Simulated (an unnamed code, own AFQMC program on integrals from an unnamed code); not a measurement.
# TaO2 (quartet): AFQMC on the coupled-cluster ladder, def2-SVP

Aim: compute TaO2 (quartet) with auxiliary-field quantum Monte Carlo on the same integrals as coupled cluster, and set the energies side by side.

Method: def2-SVP, frozen cores; program: unnamed code, Gaussian basis, and an in-house AFQMC program on its integrals; all values are calculated.

To be run: PBE (unrestricted); r2SCAN (unrestricted); PBE0 (unrestricted); B3LYP (unrestricted); wB97M-V (unrestricted); CCSD(T) on UHF; B2PLYP (unrestricted); CCSDT(Q) on UHF; CCSD(T) on UHF; Phaseless AFQMC, CISD trial on UHF; Phaseless AFQMC, single-determinant trial on UHF.

### 1 The geometry

The geometry is a PBE0/def2-TZVP stationary point (not a proven minimum). No spin-orbit coupling is included. Elements past krypton take def2 core potentials.

3 atoms, charge 0, spin multiplicity 4.

Atoms are counted from 1 here; the program's logs count them from 0.

Bond lengths: Ta1–O2 1.795 Å, Ta1–O3 1.795 Å. Angles: O2–Ta1–O3 180.0°.

### 2 PBE (unrestricted)

Input file in.yaml:

```yaml
crystal:
  periodic: [false, false, false]
  atoms:
    - {symbol: Ta, position_ang: [0.000000, 0.000000, 0.000000]}
    - {symbol: O, position_ang: [0.000000, 0.000000, -1.794800]}
    - {symbol: O, position_ang: [0.000000, 0.000000, 1.794800]}
basis:
  gaussian: {orbitals: def2-SVP}
magnetization: {spin_polarized: true, initial_magnetization: 3}
hamiltonian: {xc: {name: PBE}}
output: {orbitals: {seedname: orbitals}}
```

Launch:

```console
> dft run in.yaml --threads 1 --pin off --events-out ev --progress --plain --max-ram 8192MiB --backend cpu
```

Log:

```text
Functional definition: PBE
  name "PBE"
  cite "Perdew, Burke & Ernzerhof, Phys. Rev. Lett. 77, 3865 (1996) doi:10.1103/PhysRevLett.77.3865"
  parent pbe
  parameter kappa = 0.804
  parameter beta = 0.06672455060314922
  exchange = pbe_x(kappa = kappa, mu = beta*pi^2/3)
  correlation = pbe_c(beta = beta)
590 factors; their error is unknown
mean field evaluation 1: about -5628.3031 eV, gradient 4.7e1 eV
mean field evaluation 2: about -5402.1780 eV, gradient 1.9e2 eV
mean field evaluation 4: about -5636.6120 eV, gradient 8.0e0 eV
mean field evaluation 8: about -5636.8983 eV, gradient 8.0e-2 eV
mean field evaluation 16: about -5636.8653 eV, gradient 6.5e-6 eV
mean field evaluation 32: about -5635.9880 eV, gradient 1.7e0 eV
mean field -5636.86534708 eV, -207.1509807006 hartree, gradient 3.7e-6 eV, S^2 3.753824; 2 other end points of the search recorded, 0 dependent functions left out
reference -5636.86539075 eV, -207.1509823055 hartree; 16, 13 occupied and 44, 47 virtual orbitals, 590 factors
Total energy: -5636.86539075 eV, -207.1509823055 hartree
```

Wall time 3.9 s (1 thread of AMD EPYC 7R13 (Zen 3), shared host); peak memory 0.73 GiB.

From the report: ⟨S²⟩ of the determinant 3.754 (pure quartet: 3.75).

### 3 r2SCAN (unrestricted)

Changes to in.yaml since step 2:

```diff
@@ -9,3 +9,2 @@
 magnetization: {spin_polarized: true, initial_magnetization: 3}
-hamiltonian: {xc: {name: PBE}}
-output: {orbitals: {seedname: orbitals}}
+hamiltonian: {xc: {name: r2SCAN}}
```

The command is unchanged.

Log:

```text
Functional definition: r2SCAN
  name "r2SCAN"
  cite "Furness, Kaplan, Ning, Perdew & Sun, J. Phys. Chem. Lett. 11, 8208 (2020) doi:10.1021/acs.jpclett.0c02405"
  cite "Furness, Kaplan, Ning, Perdew & Sun, J. Phys. Chem. Lett. 11, 9248 (2020) doi:10.1021/acs.jpclett.0c03077"
  parent r2scan
  parameter k0 = 0.174
  parameter k1 = 0.065
  parameter a1 = 4.9479
  exchange = r2scan_x(k0 = k0, k1 = k1, a1 = a1)
  correlation = r2scan_c
590 factors; their error is unknown
mean field evaluation 1: about -5631.1348 eV, gradient 4.4e1 eV
mean field evaluation 2: about -5440.8770 eV, gradient 1.8e2 eV
mean field evaluation 4: about -5638.6814 eV, gradient 5.7e0 eV
mean field evaluation 8: about -5638.8271 eV, gradient 1.2e-1 eV
mean field evaluation 16: about -5638.7943 eV, gradient 4.8e-5 eV
mean field evaluation 32: about -5638.7945 eV, gradient 1.4e-2 eV
mean field -5638.79431588 eV, -207.2218689964 hartree, gradient 3.8e-5 eV, S^2 3.757157; 5 other end points of the search recorded, 0 dependent functions left out
reference -5638.79434015 eV, -207.2218698884 hartree; 16, 13 occupied and 44, 47 virtual orbitals, 590 factors
Total energy: -5638.79434015 eV, -207.2218698884 hartree
```

Run time: 11 s. Hardware: 1 thread of AMD EPYC 7R13 (Zen 3), shared host; peak memory 0.73 GiB.

From the report: ⟨S²⟩ of the determinant 3.757 (pure quartet: 3.75).

### 4 PBE0 (unrestricted)

Changes to in.yaml since step 3:

```diff
@@ -9,2 +9,3 @@
 magnetization: {spin_polarized: true, initial_magnetization: 3}
-hamiltonian: {xc: {name: r2SCAN}}
+hamiltonian: {xc: {name: PBE0}}
+output: {orbitals: {seedname: orbitals}}
```

Launched as before.

Log:

```text
Functional definition: PBE0
  name "PBE0"
  cite "Adamo & Barone, J. Chem. Phys. 110, 6158 (1999) doi:10.1063/1.478522"
  cite "Perdew, Burke & Ernzerhof, Phys. Rev. Lett. 77, 3865 (1996) doi:10.1103/PhysRevLett.77.3865"
  parent pbe
  parameter a = 0.25
  parameter kappa = 0.804
  parameter beta = 0.06672455060314922
  exchange = (1 - a)*pbe_x(kappa = kappa, mu = beta*pi^2/3) + a*exact_x
  correlation = pbe_c(beta = beta)
569 factors; integrals over basis functions are off by at most 6.8e-4 eV
mean field evaluation 1: about -5627.6222 eV, gradient 4.3e1 eV
mean field evaluation 2: about -5486.0004 eV, gradient 1.6e2 eV
mean field evaluation 4: about -5634.7341 eV, gradient 4.6e0 eV
mean field evaluation 8: about -5634.9040 eV, gradient 1.8e-1 eV
mean field evaluation 16: about -5634.9048 eV, gradient 4.0e-5 eV
mean field -5634.90476420 eV, -207.0789306087 hartree, gradient 2.4e-5 eV, S^2 3.759010; 2 other end points of the search recorded, 0 dependent functions left out
reference -5634.90479702 eV, -207.0789318147 hartree; 16, 13 occupied and 44, 47 virtual orbitals, 569 factors
Total energy: -5634.90479702 eV, -207.0789318147 hartree
```

Run time: 2.4 s. Hardware: 1 thread of AMD EPYC 7R13 (Zen 3), shared host; peak memory 0.73 GiB.

From the report: ⟨S²⟩ of the determinant 3.759 (pure quartet: 3.75).

### 5 B3LYP (unrestricted)

Changes to in.yaml since step 4:

```diff
@@ -9,3 +9,2 @@
 magnetization: {spin_polarized: true, initial_magnetization: 3}
-hamiltonian: {xc: {name: PBE0}}
-output: {orbitals: {seedname: orbitals}}
+hamiltonian: {xc: {name: B3LYP}}
```

Same command.

Log (excerpt; [...] marks lines left out):

```text
Functional definition: B3LYP
  name "B3LYP"
  cite "Stephens, Devlin, Chabalowski & Frisch, J. Phys. Chem. 98, 11623 (1994) doi:10.1021/j100096a001"
  cite "Becke, Phys. Rev. A 38, 3098 (1988) doi:10.1103/PhysRevA.38.3098"
  cite "Lee, Yang & Parr, Phys. Rev. B 37, 785 (1988) doi:10.1103/PhysRevB.37.785"
  cite "Vosko, Wilk & Nusair, Can. J. Phys. 58, 1200 (1980) doi:10.1139/p80-159"
[...]
569 factors; integrals over basis functions are off by at most 6.8e-4 eV
[...]
mean field -5640.21491991 eV, -207.2740752317 hartree, gradient 1.9e-5 eV, S^2 3.756561; 2 other end points of the search recorded, 0 dependent functions left out
reference -5640.21513345 eV, -207.2740830793 hartree; 16, 13 occupied and 44, 47 virtual orbitals, 569 factors
Total energy: -5640.21513345 eV, -207.2740830793 hartree
```

It took 2.1 s on 1 thread of AMD EPYC 7R13 (Zen 3), shared host; peak memory 0.73 GiB.

From the report: ⟨S²⟩ of the determinant 3.757 (pure quartet: 3.75).

### 6 wB97M-V (unrestricted)

Changes to in.yaml since step 5:

```diff
@@ -9,2 +9,3 @@
 magnetization: {spin_polarized: true, initial_magnetization: 3}
-hamiltonian: {xc: {name: B3LYP}}
+hamiltonian: {xc: {name: wB97M-V}}
+output: {orbitals: {seedname: orbitals}}
```

The command is unchanged.

Log (excerpt; [...] marks lines left out):

```text
Functional definition: wB97M-V
  name "wB97M-V"
  cite "Mardirossian & Head-Gordon, J. Chem. Phys. 144, 214110 (2016) doi:10.1063/1.4952647"
  cite "Becke, J. Chem. Phys. 107, 8554 (1997) doi:10.1063/1.475007"
  cite "Vydrov & Van Voorhis, J. Chem. Phys. 133, 244103 (2010) doi:10.1063/1.3521275"
  # Of w^i u^j: cxij and so on, Table III.
[...]
  gx(w, u) = 1 - cx + cx01*u + cx10*w
  gss(w, u) = css00 + css04*u^4 + css10*w + css20*w^2 + css43*w^4*u^3
  gos(w, u) = cos00 + cos10*w + (cos20 + cos21*u)*w^2 + (cos60 + cos61*u)*w^6
[...]
      + integral(e_c_pw_mod_opposite_spin*gos(b97_w_opposite, b97_u_opposite)) + vv10(b, c)
569 factors; integrals over basis functions are off by at most 6.8e-4 eV
124 factors; integrals over basis functions are off by at most 1.6e-4 eV
[...]
mean field -5635.64812481 eV, -207.1062486072 hartree, gradient 2.8e-6 eV, S^2 3.759638; 2 other end points of the search recorded, 0 dependent functions left out
reference -5635.64817462 eV, -207.1062504376 hartree; 16, 13 occupied and 44, 47 virtual orbitals, 569 factors
Total energy: -5635.64817462 eV, -207.1062504376 hartree
```

Run time: 13 s. Hardware: 1 thread of AMD EPYC 7R13 (Zen 3), shared host; peak memory 0.73 GiB.

From the report: ⟨S²⟩ of the determinant 3.760 (pure quartet: 3.75).

### 7 CCSD(T) on UHF

Changes to in.yaml since step 6:

```diff
@@ -9,3 +9,2 @@
 magnetization: {spin_polarized: true, initial_magnetization: 3}
-hamiltonian: {xc: {name: wB97M-V}}
-output: {orbitals: {seedname: orbitals}}
+correlation: {method: ccsd_t, electrons: outside_noble_gas, hamiltonian_folder: ham}
```

Launch:

```console
> dft run in.yaml --threads 1 --pin off --events-out ev --progress --plain --max-ram 24576MiB --backend cuda --devices 0, --max-vram 18GiB
```

Log (excerpt; [...] marks lines left out):

```text
Functional definition: HF
  name "HF"
  cite "Fock, Z. Phys. 61, 126 (1930) doi:10.1007/BF01340294"
  parent pbe
[...]
569 factors; integrals over basis functions are off by at most 6.8e-4 eV
[...]
mean field -5603.11373880 eV, -205.9106319739 hartree, gradient 2.8e-6 eV, S^2 3.793150; 40 other end points of the search recorded, 0 dependent functions left out
determinant -5603.11373880 eV, -205.9106319739 hartree, with singles and doubles -5615.65834694 eV, -206.3716378200 hartree
determinant -5602.90287332 eV, -205.9028828106 hartree, with singles and doubles -5615.89550808 eV, -206.3803533314 hartree
determinant -5602.61827563 eV, -205.8924240383 hartree, with singles and doubles -5614.86796293 eV, -206.3425917433 hartree
determinant -5602.61342413 eV, -205.8922457492 hartree, with singles and doubles -5614.87372040 eV, -206.3428033265 hartree
[...]
determinant -5599.64173510 eV, -205.7830381914 hartree, with singles and doubles -5612.91226158 eV, -206.2707210444 hartree
determinant -5603.11373880 eV, -205.9106319739 hartree, with singles and doubles -5615.75087098 eV, -206.3750380160 hartree
determinant -5602.90287332 eV, -205.9028828106 hartree, with singles and doubles -5615.90829570 eV, -206.3808232678 hartree
6 core orbitals not correlated: weight in the atoms' cores, before any rotation towards them, 0.959 or more for the frozen orbitals, at most 0.033 for the correlated occupied ones
reference -5602.90287332 eV, -205.9028828106 hartree; 10, 7 occupied and 44, 47 virtual orbitals, 569 factors
second order -13.02835273 eV of doubles, -0.00000000 eV of singles
cycle   1  -12.11605161 eV  change   -4.1e-1 eV  update   1.3e-1
[...]
cycle  13  -13.00542309 eV  change   -2.6e-6 eV  update   3.1e-6
perturbative correction -0.62813807 eV, -0.0230836482 hartree
WARN: these amplitudes may be one of several solutions (largest doubles amplitude 0.10, level shift 4.17 eV)
Total energy: -5616.53643448 eV, -206.4039069419 hartree
```

Wall time 41 s (1 × NVIDIA H100 80GB HBM3 with 1 thread of AMD EPYC 7R13 (Zen 3), shared host); peak host memory 0.8 GiB.

From the report: ⟨S²⟩ of the determinant 3.803 (pure quartet: 3.75); correlation -13.6336 eV; T1 0.041; largest double amplitude 0.10. The report flags that the cluster equations may have other roots.

This run also writes the integrals to the folder ham.

### 8 B2PLYP (unrestricted)

Changes to in.yaml since step 7:

```diff
@@ -9,2 +9,3 @@
 magnetization: {spin_polarized: true, initial_magnetization: 3}
-correlation: {method: ccsd_t, electrons: outside_noble_gas, hamiltonian_folder: ham}
+hamiltonian: {xc: {name: B2PLYP}}
+correlation: {electrons: outside_noble_gas}
```

Launch:

```console
> dft run in.yaml --threads 1 --pin off --events-out ev --progress --plain --max-ram 8192MiB --backend cpu
```

Log (excerpt; [...] marks lines left out):

```text
Functional definition: B2PLYP
  name "B2PLYP"
  cite "Grimme, J. Chem. Phys. 124, 034108 (2006) doi:10.1063/1.2148954"
  cite "Becke, Phys. Rev. A 38, 3098 (1988) doi:10.1103/PhysRevA.38.3098"
  cite "Lee, Yang & Parr, Phys. Rev. B 37, 785 (1988) doi:10.1103/PhysRevB.37.785"
[...]
569 factors; integrals over basis functions are off by at most 6.8e-4 eV
[...]
mean field -5626.52982668 eV, -206.7711573317 hartree, gradient 2.2e-6 eV, S^2 3.769661; 7 other end points of the search recorded, 0 dependent functions left out
6 core orbitals not correlated: weight in the atoms' cores, before any rotation towards them, 0.972 or more for the frozen orbitals, at most 0.021 for the correlated occupied ones
reference -5626.52996072 eV, -206.7711622574 hartree; 10, 7 occupied and 44, 47 virtual orbitals, 569 factors
second order -17.75396525 eV of doubles, -0.00000000 eV of singles
Total energy: -5631.32353134 eV, -206.9473227284 hartree
```

Run time: 9 s. Hardware: 1 thread of AMD EPYC 7R13 (Zen 3), shared host; peak memory 0.73 GiB.

From the report: ⟨S²⟩ of the determinant 3.770 (pure quartet: 3.75).

(Part 1 of 2 ends here.)
